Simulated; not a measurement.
# CuO (Cccm): energies of magnetic orders, part 2 of 2

Aim: at the geometry relaxed with parallel moments, start CuO (Cccm) in several magnetic orders and compare their energies.

DFT PBE+U (U_eff = 4 eV on Cu 3d), scalar-relativistic, plane waves, PAW. The steps go on from the part before.

### 8 Coarse mesh, to find the state of the open shells

File input.yaml:

```yaml
crystal:
  lattice:
    - [4.1744184063, 0.0, 0.3305692684]
    - [0.0, 4.152121057, 0.0]
    - [-0.4124906163, 0.0, 5.2015957548]
  atoms:
    - { symbol: Cu, position: [0.25, 0.25, 0.0], spin: 1.0 }
    - { symbol: Cu, position: [0.25, -0.25, 0.5], spin: 1.0 }
    - { symbol: O, position: [0.5, -3.52665e-05, 0.25] }
    - { symbol: O, position: [0.5, 3.52665e-05, 0.75] }
    - { symbol: Cu, position: [0.75, 0.75, 0.0], spin: -1.0 }
    - { symbol: Cu, position: [0.75, 0.25, 0.5], spin: -1.0 }
    - { symbol: O, position: [1.0, 0.4999647335, 0.25] }
    - { symbol: O, position: [1.0, 0.5000352665, 0.75] }
basis:
  ecutwfc: 420
  ecutrho_ratio: 4
kpoints:
  mp_grid: { grid: [4, 4, 3] }
hamiltonian:
  xc: pbe
  hubbard: { sites: [{ species: Cu, l: d, u_eff: 4.0 }] }
  pseudopotentials: { kind: paw, frozen_core: stored }
scf:
  occupations: { method: gaussian, width: 0.05 }
output:
  forces: true
  stress: true
  eigenvalues: true
  populations: true
  hubbard: { sites: [{ species: Cu, l: d }] }
magnetization:
  spin_polarized: true
```

The run is started by

```sh
$ dft run input.yaml --threads 2 --pin off --max-ram 5120MiB --backend cpu --events-out ev --progress --plain --runs-dir out
```

Standard output, cut to the lines that bear on the results:

```text
Warning: RAYON_NUM_THREADS=2 ignored (pool sized by the plan → 2); use --threads N
Cu: projections on atomic orbitals take those of the free atom [Ne] 3s2 3p6 3d10 4s1, of charge +0.00 (hamiltonian.pseudopotentials.projection_atoms); the dataset's partial waves leave at most 2.0e-6 of an orbital's norm unspanned inside its sphere
O: projections on atomic orbitals take those of the free atom [He] 2s2 2p4, of charge +0.00 (hamiltonian.pseudopotentials.projection_atoms); the dataset's partial waves leave at most 1.9e-8 of an orbital's norm unspanned inside its sphere
[...]
Pseudopotentials: kind: paw
Pseudopotential: Cu, paw, valence charge 19, recommended cutoff 420 eV (normal), Cu.paw
Pseudopotential: O, paw, valence charge 6, recommended cutoff 420 eV (normal), O.paw
Functional definition: PBE
[...]
Crystal: 8 atoms, lattice volume = 90.724 Å³
[...]
  Cu1 d_3D up     Tr n = 4.9460  λ = 0.976 0.981 0.994 0.997 0.997  [xy 0.85 Ag(1.00) | yz 0.66 Ag(1.00) | x2-y2 0.72 Ag(1.00) | 2× xz 0.33 Ag(1.00)]
  Cu1 d_3D dn     Tr n = 4.4417  λ = 0.482 0.972 0.994 0.997 0.997  [yz 0.51 Ag(1.00) | xy 0.85 Ag(1.00) | x2-y2 0.74 Ag(1.00) | 2× z2 0.32 Ag(1.00)]
  Cu4 d_3D: site group Ci (-1)
  Cu4 d_3D up     Tr n = 4.4417  λ = 0.482 0.972 0.994 0.997 0.997  [yz 0.51 Ag(1.00) | xy 0.85 Ag(1.00) | x2-y2 0.74 Ag(1.00) | 2× z2 0.32 Ag(1.00)]
  Cu4 d_3D dn     Tr n = 4.9460  λ = 0.976 0.981 0.994 0.997 0.997  [xy 0.85 Ag(1.00) | yz 0.66 Ag(1.00) | x2-y2 0.72 Ag(1.00) | 2× xz 0.33 Ag(1.00)]
  Cu5 d_3D: site group Ci (-1)
  Cu5 d_3D up     Tr n = 4.4417  λ = 0.482 0.972 0.994 0.997 0.997  [yz 0.51 Ag(1.00) | xy 0.85 Ag(1.00) | x2-y2 0.74 Ag(1.00) | 2× z2 0.32 Ag(1.00)]
  Cu5 d_3D dn     Tr n = 4.9460  λ = 0.976 0.981 0.994 0.997 0.997  [xy 0.85 Ag(1.00) | yz 0.66 Ag(1.00) | x2-y2 0.72 Ag(1.00) | 2× xz 0.33 Ag(1.00)]
  Tr n, λ and their labels are of the run-group-symmetrised matrices; stabiliser: 8 of 16 elements of G0×{1,Θ} (closed), max defect 1.9e-15 at τ = 4.7e-4
```

It took 15 s on 2 threads of Intel Xeon at 2.70GHz, shared host; peak memory 0.61 GiB.

Read off: volume 11.340 Å³/atom, pressure -0.14 GPa, a metal on this mesh, moments in the atoms' spheres Cu 0.55, -0.55 μB.

### 9 Antiferromagnetic, propagation vector (1, 0, 0)

Changes to input.yaml since step 8:

```diff
@@ -18,3 +18,3 @@
 kpoints:
-  mp_grid: { grid: [4, 4, 3] }
+  mp_grid: { grid: [6, 6, 4] }
 hamiltonian:
@@ -25,2 +25,3 @@
   occupations: { method: gaussian, width: 0.05 }
+  lower_state_search: "off"
 output:
@@ -33 +34,7 @@
   spin_polarized: true
+checkpoint:
+  read: start.run
+  write: ck
+  compress: false
+  write_wavefunctions: false
+  write_every: 100000
```

start.run is the folder with the converged state of an earlier run on this cell.

The run is started by

```sh
$ dft run input.yaml --threads 2 --pin off --max-ram 5120MiB --backend cpu --events-out ev --progress --plain --runs-dir out
```

Standard output, cut to the lines that bear on the results:

```text
Warning: RAYON_NUM_THREADS=2 ignored (pool sized by the plan → 2); use --threads N
Cu: projections on atomic orbitals take those of the free atom [Ne] 3s2 3p6 3d10 4s1, of charge +0.00 (hamiltonian.pseudopotentials.projection_atoms); the dataset's partial waves leave at most 2.0e-6 of an orbital's norm unspanned inside its sphere
O: projections on atomic orbitals take those of the free atom [He] 2s2 2p4, of charge +0.00 (hamiltonian.pseudopotentials.projection_atoms); the dataset's partial waves leave at most 1.9e-8 of an orbital's norm unspanned inside its sphere
[...]
[... 4 set-up lines as earlier in the session ...]
[...]
Crystal: 8 atoms, lattice volume = 90.724 Å³
[...]
  Cu1 d_3D: site group Ci (-1)
  Cu1 d_3D up     Tr n = 4.9477  λ = 0.976 0.982 0.994 0.997 0.998  [xy 0.85 Ag(1.00) | yz 0.69 Ag(1.00) | 3× x2-y2 0.33 Ag(1.00)]
  Cu1 d_3D dn     Tr n = 4.4368  λ = 0.476 0.972 0.994 0.997 0.997  [yz 0.51 Ag(1.00) | xy 0.85 Ag(1.00) | 3× x2-y2 0.33 Ag(1.00)]
  Cu4 d_3D: site group Ci (-1)
  Cu4 d_3D up     Tr n = 4.4368  λ = 0.476 0.972 0.994 0.997 0.997  [yz 0.51 Ag(1.00) | xy 0.85 Ag(1.00) | 3× x2-y2 0.33 Ag(1.00)]
  Cu4 d_3D dn     Tr n = 4.9477  λ = 0.976 0.982 0.994 0.997 0.998  [xy 0.85 Ag(1.00) | yz 0.69 Ag(1.00) | 3× x2-y2 0.33 Ag(1.00)]
  Cu5 d_3D: site group Ci (-1)
  Cu5 d_3D up     Tr n = 4.4368  λ = 0.476 0.972 0.994 0.997 0.997  [yz 0.51 Ag(1.00) | xy 0.85 Ag(1.00) | 3× x2-y2 0.33 Ag(1.00)]
  Cu5 d_3D dn     Tr n = 4.9477  λ = 0.976 0.982 0.994 0.997 0.998  [xy 0.85 Ag(1.00) | yz 0.69 Ag(1.00) | 3× x2-y2 0.33 Ag(1.00)]
  Tr n, λ and their labels are of the run-group-symmetrised matrices; stabiliser: 8 of 16 elements of G0×{1,Θ} (closed), max defect 1.1e-5 at τ = 6.6e-4
```

Run time: 50 s. Hardware: 2 threads of Intel Xeon at 2.70GHz, shared host; peak memory 0.84 GiB.

Read off: volume 11.340 Å³/atom, pressure -0.11 GPa, gap on the mesh 0.02 eV, moments in the atoms' spheres Cu 0.55, -0.55 μB.


### 10 The orders side by side

Orders of one name are numbered as they were run above.

```
                                              order  above the lowest (meV/atom)  largest moment (μB)  pressure (GPa)  gap on the mesh (eV)  order kept
                                      ferromagnetic                         18.6                 0.59             0.0                  0.00         yes
            antiferromagnetic, in the cell as typed                          0.1                 0.54            -0.4                  0.00         yes
antiferromagnetic, propagation vector (1, 0, 0) (1)                          0.8                 0.56            -0.1                  0.00         yes
antiferromagnetic, propagation vector (1, 0, 0) (2)                          0.0                 0.56            -0.1                  0.02         yes
```

The first row is the run of the earlier session that started with parallel moments (-3595.2227 eV/atom). A larger cell is measured against the parallel state in that same cell where that was run, so that mesh errors cancel.

The work goes on in this order: antiferromagnetic, propagation vector (1, 0, 0) (2), the lowest.

### 11 Seeking zero pressure in the chosen order

File input.yaml:

```yaml
crystal:
  lattice:
    - [4.1744184063, 0.0, 0.3305692684]
    - [0.0, 4.152121057, 0.0]
    - [-0.4124906163, 0.0, 5.2015957548]
  atoms:
    - { symbol: Cu, position: [0.25, 0.25, 0.0], spin: 0.61 }
    - { symbol: Cu, position: [0.25, -0.25, 0.5], spin: 0.61 }
    - { symbol: O, position: [0.5, -3.52665e-05, 0.25] }
    - { symbol: O, position: [0.5, 3.52665e-05, 0.75] }
    - { symbol: Cu, position: [0.75, 0.75, 0.0], spin: -0.61 }
    - { symbol: Cu, position: [0.75, 0.25, 0.5], spin: -0.61 }
    - { symbol: O, position: [1.0, 0.4999647335, 0.25] }
    - { symbol: O, position: [1.0, 0.5000352665, 0.75] }
basis:
  ecutwfc: 420
  ecutrho_ratio: 4
kpoints:
  mp_grid: { grid: [8, 8, 6] }
hamiltonian:
  xc: pbe
  hubbard: { sites: [{ species: Cu, l: d, u_eff: 4.0 }] }
  pseudopotentials: { kind: paw, frozen_core: stored }
scf:
  occupations: { method: gaussian, width: 0.05 }
  lower_state_search: "off"
output:
  forces: true
  stress: true
  eigenvalues: true
  populations: true
magnetization:
  spin_polarized: true
relax:
  f_tol: 0.01
  max_steps: 30
  cell: { stress_tol: 0.05 }
checkpoint:
  read: start.run
  write: ck
  compress: false
  write_wavefunctions: false
  write_every: 100000
```

The run starts from a saved state of the same cell, the folder start.run.

The run is started by

```sh
$ dft run input.yaml --threads 2 --pin off --max-ram 5120MiB --backend cpu --events-out ev --progress --plain --runs-dir out
```

Standard output, cut to the lines that bear on the results:

```text
Warning: checkpoint.read: spin seed differs: saved 75f7b7f6aa9e…, current 1ed88c165558…; the loaded state replaces the seed-built initial guess (but the starting_ns of a DFT+U solve that opens without the state's occupation matrices), so the run may converge into the producing seed's [...]
Warning: RAYON_NUM_THREADS=2 ignored (pool sized by the plan → 2); use --threads N
Cu: projections on atomic orbitals take those of the free atom [Ne] 3s2 3p6 3d10 4s1, of charge +0.00 (hamiltonian.pseudopotentials.projection_atoms); the dataset's partial waves leave at most 2.0e-6 of an orbital's norm unspanned inside its sphere
O: projections on atomic orbitals take those of the free atom [He] 2s2 2p4, of charge +0.00 (hamiltonian.pseudopotentials.projection_atoms); the dataset's partial waves leave at most 1.9e-8 of an orbital's norm unspanned inside its sphere
[...]
[... 2 set-up lines as earlier in the session ...]
[...]
    - [2.1485381312626567e-34, 3.9147449072957654, 7.786006736547383e-35]
    - [-0.41227729002784314, 7.619513249799555e-35, 5.200378481387734]
  atoms:
    - { symbol: Cu, position: [0.25, 0.25, 0.0] }
    - { symbol: Cu, position: [0.25000000000000006, -0.25, 0.4999999999999999] }
    - { symbol: O, position: [0.5000080461955231, -2.5437714473978076e-5, 0.2500000009918137] }
    - { symbol: O, position: [0.5000080461955231, 2.5437714473978076e-5, 0.7500000009918133] }
    - { symbol: Cu, position: [0.7500000000000002, 0.75, -2.0816681711721685e-17] }
    - { symbol: Cu, position: [0.7500000000000001, 0.25, 0.4999999999999999] }
    - { symbol: O, position: [0.999991953804477, 0.4999745622855259, 0.24999999900818626] }
    - { symbol: O, position: [0.9999919538044777, 0.5000254377144739, 0.7499999990081864] }
--- Löwdin populations: 8 sites ---
  site symbol       q [e]    m [muB]
     0     Cu     17.9728     0.4932
     1     Cu     17.9728     0.4932
     2      O      6.9162     0.0000
     3      O      6.9162     0.0000
     4     Cu     17.9728    -0.4932
     5     Cu     17.9728    -0.4932
     6      O      6.9162     0.0000
     7      O      6.9162     0.0000
  spilling = 0.004439 (of n_electrons = 100.000000)
```

Run time: 10 min. Hardware: 2 threads of Intel Xeon at 2.70GHz, shared host; peak memory 1.5 GiB.

The steps of the relaxation:

| step | energy from step 1 (meV/atom) | largest force component (eV/Å) | pressure (GPa) | volume (Å³/atom) |
| --- | --- | --- | --- | --- |
| 1 | 0.0 | 0.000 | -0.11 | 11.340 |
| 2 | -0.5 | 0.000 | -0.07 | 11.339 |
| 3 | -1.8 | 0.000 | -0.04 | 11.298 |
| 4 | -1.8 | 0.000 | -0.01 | 11.297 |
| 5 | -2.2 | 0.000 | 0.05 | 11.297 |
| 6 | -2.6 | 0.001 | 0.03 | 11.272 |
| 7 | -2.6 | 0.000 | 0.01 | 11.276 |
| 8 | -2.6 | 0.000 | 0.01 | 11.276 |
| 9 | -2.7 | 0.000 | 0.02 | 11.263 |
| 10 | -2.6 | 0.000 | 0.01 | 11.263 |

Step 1 is the start. Steps 5, 8 repeat a cell on a basis chosen anew, so the energy can jump there without a move. Step 10 repeats the geometry before it on a plane-wave basis chosen anew for the final cell, which shifts the energy by +0.1 meV/atom. The run keeps the 4 symmetry operations that it found, so it can't reach a distortion that breaks them.

Result: volume 11.263 Å³/atom, pressure 0.01 GPa, gap on the mesh 0.12 eV, moments in the atoms' spheres Cu 0.55, -0.55 μB.

### 12 What came out

What follows sums up all 2 parts.

```
                  quantity                                                  value
              orders tried                                                      4
                    lowest    antiferromagnetic, propagation vector (1, 0, 0) (2)
      largest moment there                                                0.56 μB
             next above it  antiferromagnetic, in the cell as typed, 0.1 meV/atom
volume in the chosen order                              11.26 Å³/atom at 0.01 GPa
```

**Reading.** Of the orders that kept their pattern, the lowest is: antiferromagnetic, propagation vector (1, 0, 0) (2). The next lies 0.1 meV/atom higher, too close to settle here. Only these orders were tried, at zero temperature; the one found in experiment may not be among them. With a Hubbard U or exact exchange the result depends on the state in which the open shell ends, and a lower one can't be excluded.
